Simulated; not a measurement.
# Cs6Ga: from a guess to a relaxed structure, part 4 of 4

Aim: relax a trial structure of Cs6Ga and see where it ends.

DFT PBE, scalar-relativistic, plane waves, PAW. Earlier steps stand in the parts before.

### Step 5. The same system, input altered

input.yaml

```yaml
crystal:
  lattice:
    - [-5.9453486519, 5.9453486519, 5.9453486519]
    - [5.9453486519, -5.9453486519, 5.9453486519]
    - [5.9453486519, 5.9453486519, -5.9453486519]
  atoms:
    - { symbol: Cs, position: [0.6935083528, 0.6935083528, 0.0] }
    - { symbol: Cs, position: [0.3064916472, 0.3064916472, 0.0] }
    - { symbol: Cs, position: [0.0, 0.3064916472, 0.3064916472] }
    - { symbol: Cs, position: [0.0, 0.6935083528, 0.6935083528] }
    - { symbol: Cs, position: [0.6935083528, 0.0, 0.6935083528] }
    - { symbol: Cs, position: [0.3064916472, 0.0, 0.3064916472] }
    - { symbol: Ga, position: [0.0, 0.0, 0.0] }
basis:
  ecutwfc: 420
kpoints:
  mp_grid: { grid: [6, 6, 6] }
hamiltonian:
  xc: pbe
  hubbard: { sites: [{ species: Ga, l: p, u_eff: 40.0 }] }
scf:
  occupations: { method: gaussian, width: 0.1 }
  max_iter: 50
output:
  forces: true
  eigenvalues: true
  stress: true
```

The run is started by

```console
$ dft run input.yaml --threads 1 --pin off --max-ram 2048MiB --backend cpu --events-out ev --progress --plain --runs-dir out
```

Log (excerpt; [...] marks lines left out):

```text
Warning: RAYON_NUM_THREADS=1 ignored (pool sized by the plan → 1); use --threads N
Cs: projections on atomic orbitals take those of the free atom [Kr 4d10] 5s2 5p6 6s1, of charge +0.00 (hamiltonian.pseudopotentials.projection_atoms); the dataset's partial waves leave at most 8.5e-6 of an orbital's norm unspanned inside its sphere
[...]
  atom   4  Cs    -1.23678928     0.00000000     0.00000000
  atom   5  Cs    -0.00000000    -1.23678928     0.00000000
  atom   6  Cs     0.00000000     1.23678928    -0.00000000
  atom   7  Ga    -0.00000000    -0.00000000     0.00000000
[...]
--- Stress (GPa, compression-positive) ---
        1.445787       0.000000       0.000000
       -0.000000       1.445787       0.000000
       -0.000000      -0.000000       1.445787
  P = ⅓ Tr σ = 1.4458 GPa (14.458 kbar)
--- Band table (eV; the first three rows and the last of 16) ---
[...]
Occupation matrices written to <dir>
```

Run time: 1.7 min. Hardware: 1 thread of Arm Neoverse V1, shared host; peak memory 1.3 GiB.

### Step 6. Checking the result

The run converged and reported no error, with warnings (filled band counts differ across k points). Convergence says nothing about whether the input makes sense.

The suspect setting: hamiltonian.hubbard.sites is [{species: Ga, l: p, u_eff: 40.0}]. A U of this value distorts the shell's occupations and the levels near the Fermi energy.

The way back: delete hamiltonian.hubbard.sites.

```
    run     ending                                        energy change  pressure (GPa)  gap (eV)  force (eV/Å)  cycles     time
 step 4  converged                                                    0             0.0      0.00          0.01       -  3.9 min
altered  converged  +1.49 eV/atom (U changed: no physical gain or loss)             1.4      0.00          1.24      13  1.7 min
```

Changing the Hubbard U moves the energy by +1.49 eV/atom, and the pressure goes from 0.0 to 1.4 GPa and the largest force goes from 0.01 to 1.24 eV/Å. The U term adds an energy of its own, so the shift says nothing about which run is better.

### Step 7. Summary of results

The summary covers parts 1 to 4. Changes of volume or cell count from the first structure of part 1.

| quantity | value |
| --- | --- |
| symmetry at the end (tolerance 0.05 Å) | space group Im-3m (No. 229) |
| conventional cell | a = 11.891 Å, b = 11.891 Å, c = 11.891 Å, α = 90.00°, β = 90.00°, γ = 90.00° |
| volume | 120.09 Å³/atom |
| energy over the elements | +0.14 eV/atom |
| gap on the mesh | none (metal) |

What this shows: The space group Im-3m (No. 229) is kept, and the volume per atom grows by 148.3 % from the first guess. The formation energy is positive, so the separate elements lie lower. No finished test with a distortion of lower symmetry is shown, so the end may be a saddle point.
